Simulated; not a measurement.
# BGeC (quartet): PBE, revPBE, r2SCAN, PBE0, B3LYP, wB97M-V over vertical spin and charge gaps, cc-pVTZ, part 2 of 3

Gaussian basis; cc-pVTZ, all electrons in the functionals.

## 13. r2SCAN, charge 1, quintet

Input file in.yaml:

```yaml
crystal:
  periodic: [false, false, false]
  atoms:
    - {symbol: C, position_ang: [0.000000, 0.000000, -1.609400]}
    - {symbol: B, position_ang: [0.000000, 0.000000, -0.204900]}
    - {symbol: Ge, position_ang: [0.000000, 0.000000, 1.814300]}
basis:
  gaussian: {orbitals: cc-pVTZ}
total_charge: 1
magnetization: {spin_polarized: true, initial_magnetization: 4}
hamiltonian: {xc: {name: r2SCAN}}
```

Launch:

```
> dft run in.yaml --threads 2 --pin off --events-out ev --progress --plain --max-ram 24576MiB --backend cuda --devices 0, --max-vram 18GiB
```

Standard output, cut to the lines that bear on the results:

```text
Functional definition: r2SCAN
  name "r2SCAN"
  cite "Furness, Kaplan, Ning, Perdew & Sun, J. Phys. Chem. Lett. 11, 8208 (2020) doi:10.1021/acs.jpclett.0c02405"
  cite "Furness, Kaplan, Ning, Perdew & Sun, J. Phys. Chem. Lett. 11, 9248 (2020) doi:10.1021/acs.jpclett.0c03077"
  parent r2scan
[...]
733 factors; their error is unknown
[...]
mean field -58215.08166248 eV, -2139.3647914964 hartree, gradient 8.2e-6 eV, S^2 6.032090; 13 other end points of the search recorded, 0 dependent functions left out
reference -58215.08167560 eV, -2139.3647919788 hartree; 23, 19 occupied and 80, 84 virtual orbitals, 733 factors
Total energy: -58215.08167560 eV, -2139.3647919788 hartree
```

Run time: 17 s. Hardware: 1 × H100 (card shared with other runs) with 2 threads of AMD EPYC 7R13, shared host; peak host memory 0.79 GiB.

From the report: ⟨S²⟩ of the determinant 6.032 (pure quintet: 6.00).

From charge 0, quartet: +876.0 kJ/mol.

## 14. PBE0, charge 0, quartet

Changes to in.yaml since step 13:

```diff
@@ -8,4 +8,4 @@
   gaussian: {orbitals: cc-pVTZ}
-total_charge: 1
-magnetization: {spin_polarized: true, initial_magnetization: 4}
-hamiltonian: {xc: {name: r2SCAN}}
+magnetization: {spin_polarized: true, initial_magnetization: 3}
+hamiltonian: {xc: {name: PBE0}}
+output: {forces: true, orbitals: {seedname: orbitals}}
```

The command is unchanged.

Standard output, cut to the lines that bear on the results:

```text
Functional definition: PBE0
  name "PBE0"
  cite "Adamo & Barone, J. Chem. Phys. 110, 6158 (1999) doi:10.1063/1.478522"
  cite "Perdew, Burke & Ernzerhof, Phys. Rev. Lett. 77, 3865 (1996) doi:10.1103/PhysRevLett.77.3865"
  parent pbe
[...]
799 factors; their error is unknown
[...]
mean field -58215.91107527 eV, -2139.3952718542 hartree, gradient 1.8e-5 eV, S^2 3.851812; 4 other end points of the search recorded, 0 dependent functions left out
[...]
reference -58215.91109914 eV, -2139.3952727317 hartree; 23, 20 occupied and 80, 83 virtual orbitals, 799 factors
Total energy: -58215.91109914 eV, -2139.3952727317 hartree
Atom 0 at     0.000000     0.000000    -1.609400 Å, force    -0.000000     0.000000    -0.016301 eV/Å
Atom 1 at     0.000000     0.000000    -0.204900 Å, force     0.000000    -0.000000     0.003928 eV/Å
Atom 2 at     0.000000     0.000000     1.814300 Å, force    -0.000000     0.000000     0.012373 eV/Å
Dipole moment:    -0.000000    -0.000000     0.165531 e Å
```

Run time: 6.5 s. Hardware: 1 × H100 (card shared with other runs) with 2 threads of AMD EPYC 7R13, shared host; peak host memory 0.79 GiB.

From the report: ⟨S²⟩ of the determinant 3.852 (pure quartet: 3.75).

Orbitals, density, ELF and potential are computed afterwards from the orbital file.

Frontier orbitals at PBE0/cc-pVTZ (alpha spin), with the share of their density that lies nearest to each atom:

| orbital | energy (eV) | lies on |
| --- | --- | --- |
| HOMO | -5.74 | Ge3 74 %; B2 14 %; C1 13 % |
| LUMO | -3.51 | Ge3 75 %; B2 14 %; C1 12 % |

ELF in a plane through or near 3 of the atoms.

Values, 10 rows by 14 columns:
```
0.00 0.00 0.00 0.00 0.00 0.00 0.00 0.01 0.05 0.16 0.24 0.12 0.02 0.00
0.00 0.00 0.00 0.03 0.06 0.03 0.01 0.05 0.22 0.56 0.76 0.68 0.30 0.01
0.00 0.00 0.04 0.19 0.27 0.16 0.07 0.19 0.39 0.70 0.87 0.87 0.66 0.06
0.00 0.01 0.23 0.59 0.69 0.61 0.28 0.57 0.61 0.43 0.51 0.90 0.86 0.25
0.00 0.02 0.44 0.79 0.37 0.74 0.09 0.36 0.57 0.45 0.57 0.71 0.90 0.43
0.00 0.02 0.48 0.81 0.63 0.52 0.27 0.34 0.53 0.66 0.72 0.60 0.91 0.47
0.00 0.01 0.35 0.72 0.73 0.75 0.28 0.59 0.62 0.22 0.24 0.84 0.89 0.36
0.00 0.00 0.11 0.39 0.50 0.36 0.17 0.38 0.51 0.67 0.82 0.90 0.80 0.14
0.00 0.00 0.02 0.12 0.18 0.09 0.05 0.12 0.33 0.67 0.85 0.84 0.56 0.04
0.00 0.00 0.00 0.00 0.01 0.01 0.00 0.02 0.12 0.37 0.55 0.38 0.09 0.00
```
The map spans 8.8 Å across and 5.2 Å up, centred on the molecule. Atoms in the plane (x, y in Å): C1 (-1.6, 0.0), B2 (-0.2, 0.0), Ge3 (1.8, 0.0).

On the surface of density 0.002 e/bohr³ the electrostatic potential runs from -0.59 V near C1 to 1.99 V near Ge3.

The spin density lies nearest to C1 58 %; Ge3 25 %; B2 17 %.

## 15. PBE0, charge 0, doublet

Changes to in.yaml since step 14:

```diff
@@ -8,4 +8,4 @@
   gaussian: {orbitals: cc-pVTZ}
-magnetization: {spin_polarized: true, initial_magnetization: 3}
+magnetization: {spin_polarized: true, initial_magnetization: 1}
 hamiltonian: {xc: {name: PBE0}}
-output: {forces: true, orbitals: {seedname: orbitals}}
+output: {orbitals: {seedname: orbitals}}
```

The command is unchanged.

Standard output, cut to the lines that bear on the results:

```text
Functional definition: PBE0
  name "PBE0"
  cite "Adamo & Barone, J. Chem. Phys. 110, 6158 (1999) doi:10.1063/1.478522"
  cite "Perdew, Burke & Ernzerhof, Phys. Rev. Lett. 77, 3865 (1996) doi:10.1103/PhysRevLett.77.3865"
  parent pbe
[...]
799 factors; their error is unknown
[...]
mean field -58216.70989392 eV, -2139.4246278982 hartree, gradient 2.0e-5 eV, S^2 1.541740; 8 other end points of the search recorded, 0 dependent functions left out
reference -58216.70991641 eV, -2139.4246287248 hartree; 22, 21 occupied and 81, 82 virtual orbitals, 799 factors
Total energy: -58216.70991641 eV, -2139.4246287248 hartree
```

It took 12 s on 1 × H100 (card shared with other runs) with 2 threads of AMD EPYC 7R13, shared host; peak host memory 0.79 GiB.

From the report: ⟨S²⟩ of the determinant 1.542 (pure doublet: 0.75). The determinant is far from a pure spin state, so its energy mixes those of several spin states (harmless only where they are near-degenerate, as at dissociation).

From charge 0, quartet: -77.1 kJ/mol.

## 16. PBE0, charge 0, sextet

Changes to in.yaml since step 15:

```diff
@@ -8,3 +8,3 @@
   gaussian: {orbitals: cc-pVTZ}
-magnetization: {spin_polarized: true, initial_magnetization: 1}
+magnetization: {spin_polarized: true, initial_magnetization: 5}
 hamiltonian: {xc: {name: PBE0}}
```

Same command.

Standard output, cut to the lines that bear on the results:

```text
Functional definition: PBE0
  name "PBE0"
  cite "Adamo & Barone, J. Chem. Phys. 110, 6158 (1999) doi:10.1063/1.478522"
  cite "Perdew, Burke & Ernzerhof, Phys. Rev. Lett. 77, 3865 (1996) doi:10.1103/PhysRevLett.77.3865"
  parent pbe
[...]
799 factors; their error is unknown
[...]
mean field -58214.55530809 eV, -2139.3454483295 hartree, gradient 2.8e-5 eV, S^2 8.755371; 3 other end points of the search recorded, 0 dependent functions left out
reference -58214.55533474 eV, -2139.3454493088 hartree; 24, 19 occupied and 79, 84 virtual orbitals, 799 factors
Total energy: -58214.55533474 eV, -2139.3454493088 hartree
```

It took 10 s on 1 × H100 (card shared with other runs) with 2 threads of AMD EPYC 7R13, shared host; peak host memory 0.78 GiB.

From the report: ⟨S²⟩ of the determinant 8.755 (pure sextet: 8.75).

From charge 0, quartet: +130.8 kJ/mol.

The fields below are evaluated on a grid from the run's orbitals.

Frontier orbitals at PBE0/cc-pVTZ (alpha spin), with the share of their density that lies nearest to each atom:

| orbital | energy (eV) | lies on |
| --- | --- | --- |
| HOMO-1 | -5.65 | Ge3 66 %; B2 20 %; C1 14 % |
| HOMO | -5.65 | Ge3 66 %; B2 20 %; C1 14 % |
| LUMO | -0.51 | B2 46 %; Ge3 32 %; C1 22 % |

ELF in a plane through or near 3 of the atoms.

Values, 10 rows by 14 columns:
```
0.00 0.00 0.00 0.00 0.00 0.00 0.00 0.01 0.05 0.10 0.12 0.05 0.01 0.00
0.00 0.00 0.01 0.05 0.07 0.02 0.02 0.07 0.20 0.40 0.53 0.40 0.12 0.00
0.00 0.00 0.09 0.31 0.32 0.15 0.12 0.28 0.35 0.56 0.72 0.67 0.37 0.02
0.00 0.02 0.40 0.72 0.74 0.61 0.44 0.70 0.55 0.37 0.43 0.80 0.64 0.09
0.00 0.06 0.63 0.88 0.41 0.77 0.13 0.39 0.50 0.45 0.57 0.58 0.74 0.18
0.00 0.07 0.67 0.89 0.63 0.56 0.26 0.34 0.47 0.66 0.72 0.48 0.75 0.20
0.00 0.03 0.54 0.83 0.77 0.77 0.45 0.70 0.55 0.20 0.23 0.72 0.71 0.14
0.00 0.00 0.23 0.54 0.56 0.36 0.27 0.51 0.46 0.57 0.71 0.77 0.53 0.05
0.00 0.00 0.05 0.20 0.22 0.08 0.07 0.19 0.30 0.52 0.68 0.60 0.28 0.01
0.00 0.00 0.00 0.01 0.01 0.00 0.01 0.03 0.11 0.24 0.32 0.18 0.04 0.00
```
The map spans 8.8 Å across and 5.2 Å up, centred on the molecule. Atoms in the plane (x, y in Å): C1 (-1.6, 0.0), B2 (-0.2, 0.0), Ge3 (1.8, 0.0).

log10 of the density (e/Å³) in the same plane.

Values, 10 rows by 14 columns:
```
-4.0 -4.0 -3.9 -3.5 -3.2 -3.2 -3.0 -2.8 -2.5 -2.4 -2.4 -2.7 -3.0 -3.6
-4.0 -3.9 -3.0 -2.6 -2.3 -2.3 -2.2 -2.1 -1.8 -1.7 -1.7 -2.0 -2.4 -3.1
-4.0 -3.4 -2.5 -1.9 -1.5 -1.5 -1.6 -1.5 -1.3 -1.2 -1.1 -1.5 -2.0 -2.8
-3.9 -2.9 -1.9 -1.1 -0.6 -0.6 -0.7 -0.7 -0.7 -0.5 -0.4 -0.9 -1.5 -2.5
-3.6 -2.6 -1.4 -0.5  0.3  0.1  0.0 -0.1 -0.2  0.9  1.1 -0.5 -1.2 -2.3
-3.6 -2.6 -1.4 -0.4  1.2  0.3  0.7  0.3 -0.1  1.5  1.7 -0.4 -1.2 -2.2
-3.7 -2.7 -1.6 -0.8 -0.1 -0.2 -0.4 -0.4 -0.4  0.0  0.1 -0.7 -1.4 -2.4
-4.0 -3.1 -2.2 -1.5 -1.0 -1.1 -1.1 -1.1 -1.0 -0.8 -0.8 -1.2 -1.8 -2.6
-4.0 -3.6 -2.7 -2.1 -1.8 -1.8 -1.8 -1.7 -1.5 -1.3 -1.3 -1.7 -2.2 -2.9
-4.0 -4.0 -3.5 -3.0 -2.8 -2.8 -2.7 -2.4 -2.2 -2.1 -2.1 -2.3 -2.7 -3.4
```
The map spans 8.8 Å across and 5.2 Å up, centred on the molecule. Atoms in the plane (x, y in Å): C1 (-1.6, 0.0), B2 (-0.2, 0.0), Ge3 (1.8, 0.0).

On the surface of density 0.002 e/bohr³ the electrostatic potential runs from 0.00 V near C1 to 1.10 V near B2.

The spin density lies nearest to C1 45 %; Ge3 31 %; B2 24 %.

## 17. PBE0, charge 1, triplet

Changes to in.yaml since step 16:

```diff
@@ -8,3 +8,4 @@
   gaussian: {orbitals: cc-pVTZ}
-magnetization: {spin_polarized: true, initial_magnetization: 5}
+total_charge: 1
+magnetization: {spin_polarized: true, initial_magnetization: 2}
 hamiltonian: {xc: {name: PBE0}}
```

Same command.

Standard output, cut to the lines that bear on the results:

```text
Functional definition: PBE0
  name "PBE0"
  cite "Adamo & Barone, J. Chem. Phys. 110, 6158 (1999) doi:10.1063/1.478522"
  cite "Perdew, Burke & Ernzerhof, Phys. Rev. Lett. 77, 3865 (1996) doi:10.1103/PhysRevLett.77.3865"
  parent pbe
[...]
799 factors; their error is unknown
[...]
mean field -58208.10367011 eV, -2139.1083550068 hartree, gradient 4.6e-5 eV, S^2 2.288102; 4 other end points of the search recorded, 0 dependent functions left out
reference -58208.10369547 eV, -2139.1083559388 hartree; 22, 20 occupied and 81, 83 virtual orbitals, 799 factors
Total energy: -58208.10369547 eV, -2139.1083559388 hartree
```

It took 5.5 s on 1 × H100 (card shared with other runs) with 2 threads of AMD EPYC 7R13, shared host; peak host memory 0.78 GiB.

From the report: ⟨S²⟩ of the determinant 2.288 (pure triplet: 2.00).

From charge 0, quartet: +753.3 kJ/mol.

## 18. PBE0, charge 1, quintet

Changes to in.yaml since step 17:

```diff
@@ -9,3 +9,3 @@
 total_charge: 1
-magnetization: {spin_polarized: true, initial_magnetization: 2}
+magnetization: {spin_polarized: true, initial_magnetization: 4}
 hamiltonian: {xc: {name: PBE0}}
```

The command is unchanged.

Standard output, cut to the lines that bear on the results:

```text
Functional definition: PBE0
  name "PBE0"
  cite "Adamo & Barone, J. Chem. Phys. 110, 6158 (1999) doi:10.1063/1.478522"
  cite "Perdew, Burke & Ernzerhof, Phys. Rev. Lett. 77, 3865 (1996) doi:10.1103/PhysRevLett.77.3865"
  parent pbe
[...]
799 factors; their error is unknown
[...]
mean field -58206.94103344 eV, -2139.0656288973 hartree, gradient 2.2e-5 eV, S^2 6.004865; 2 other end points of the search recorded, 0 dependent functions left out
reference -58206.94105996 eV, -2139.0656298719 hartree; 23, 19 occupied and 80, 84 virtual orbitals, 799 factors
Total energy: -58206.94105996 eV, -2139.0656298719 hartree
```

Wall time 4 s (1 × H100 (card shared with other runs) with 2 threads of AMD EPYC 7R13, shared host); peak host memory 0.77 GiB.

From the report: ⟨S²⟩ of the determinant 6.005 (pure quintet: 6.00).

From charge 0, quartet: +865.5 kJ/mol.

## 19. B3LYP, charge 0, quartet

Changes to in.yaml since step 18:

```diff
@@ -8,5 +8,3 @@
   gaussian: {orbitals: cc-pVTZ}
-total_charge: 1
-magnetization: {spin_polarized: true, initial_magnetization: 4}
-hamiltonian: {xc: {name: PBE0}}
-output: {orbitals: {seedname: orbitals}}
+magnetization: {spin_polarized: true, initial_magnetization: 3}
+hamiltonian: {xc: {name: B3LYP}}
```

Same command.

Standard output, cut to the lines that bear on the results:

```text
Functional definition: B3LYP
  name "B3LYP"
  cite "Stephens, Devlin, Chabalowski & Frisch, J. Phys. Chem. 98, 11623 (1994) doi:10.1021/j100096a001"
  cite "Becke, Phys. Rev. A 38, 3098 (1988) doi:10.1103/PhysRevA.38.3098"
  cite "Lee, Yang & Parr, Phys. Rev. B 37, 785 (1988) doi:10.1103/PhysRevB.37.785"
  cite "Vosko, Wilk & Nusair, Can. J. Phys. 58, 1200 (1980) doi:10.1139/p80-159"
[...]
790 factors; their error is unknown
[...]
mean field -58226.74129362 eV, -2139.7932750376 hartree, gradient 3.1e-6 eV, S^2 3.813186; 8 other end points of the search recorded, 0 dependent functions left out
reference -58226.74149208 eV, -2139.7932823310 hartree; 23, 20 occupied and 80, 83 virtual orbitals, 790 factors
Total energy: -58226.74149208 eV, -2139.7932823310 hartree
```

Run time: 3.3 s. Hardware: 1 × H100 (card shared with other runs) with 2 threads of AMD EPYC 7R13, shared host; peak host memory 0.79 GiB.

From the report: ⟨S²⟩ of the determinant 3.813 (pure quartet: 3.75).

## 20. B3LYP, charge 0, doublet

Changes to in.yaml since step 19:

```diff
@@ -8,3 +8,3 @@
   gaussian: {orbitals: cc-pVTZ}
-magnetization: {spin_polarized: true, initial_magnetization: 3}
+magnetization: {spin_polarized: true, initial_magnetization: 1}
 hamiltonian: {xc: {name: B3LYP}}
```

Same command.

Standard output, cut to the lines that bear on the results:

```text
Functional definition: B3LYP
  name "B3LYP"
  cite "Stephens, Devlin, Chabalowski & Frisch, J. Phys. Chem. 98, 11623 (1994) doi:10.1021/j100096a001"
  cite "Becke, Phys. Rev. A 38, 3098 (1988) doi:10.1103/PhysRevA.38.3098"
  cite "Lee, Yang & Parr, Phys. Rev. B 37, 785 (1988) doi:10.1103/PhysRevB.37.785"
  cite "Vosko, Wilk & Nusair, Can. J. Phys. 58, 1200 (1980) doi:10.1139/p80-159"
[...]
790 factors; their error is unknown
[...]
mean field -58227.61136404 eV, -2139.8252495359 hartree, gradient 1.9e-5 eV, S^2 1.329240; 11 other end points of the search recorded, 0 dependent functions left out
reference -58227.61155402 eV, -2139.8252565174 hartree; 22, 21 occupied and 81, 82 virtual orbitals, 790 factors
Total energy: -58227.61155402 eV, -2139.8252565174 hartree
```

Wall time 15 s (1 × H100 (card shared with other runs) with 2 threads of AMD EPYC 7R13, shared host); peak host memory 0.79 GiB.

From the report: ⟨S²⟩ of the determinant 1.329 (pure doublet: 0.75). The determinant is far from a pure spin state, so its energy mixes those of several spin states (harmless only where they are near-degenerate, as at dissociation).

From charge 0, quartet: -83.9 kJ/mol.

## 21. B3LYP, charge 0, sextet

Changes to in.yaml since step 20:

```diff
@@ -8,3 +8,3 @@
   gaussian: {orbitals: cc-pVTZ}
-magnetization: {spin_polarized: true, initial_magnetization: 1}
+magnetization: {spin_polarized: true, initial_magnetization: 5}
 hamiltonian: {xc: {name: B3LYP}}
```

Launched as before.

Standard output, cut to the lines that bear on the results:

```text
Functional definition: B3LYP
  name "B3LYP"
  cite "Stephens, Devlin, Chabalowski & Frisch, J. Phys. Chem. 98, 11623 (1994) doi:10.1021/j100096a001"
  cite "Becke, Phys. Rev. A 38, 3098 (1988) doi:10.1103/PhysRevA.38.3098"
  cite "Lee, Yang & Parr, Phys. Rev. B 37, 785 (1988) doi:10.1103/PhysRevB.37.785"
  cite "Vosko, Wilk & Nusair, Can. J. Phys. 58, 1200 (1980) doi:10.1139/p80-159"
[...]
790 factors; their error is unknown
[...]
mean field -58225.24590011 eV, -2139.7383203397 hartree, gradient 3.1e-5 eV, S^2 8.754938; 3 other end points of the search recorded, 0 dependent functions left out
reference -58225.24610187 eV, -2139.7383277546 hartree; 24, 19 occupied and 79, 84 virtual orbitals, 790 factors
Total energy: -58225.24610187 eV, -2139.7383277546 hartree
```

Run time: 9.5 s. Hardware: 1 × H100 (card shared with other runs) with 2 threads of AMD EPYC 7R13, shared host; peak host memory 0.78 GiB.

From the report: ⟨S²⟩ of the determinant 8.755 (pure sextet: 8.75).

From charge 0, quartet: +144.3 kJ/mol.

(Part 2 of 3 ends here.)
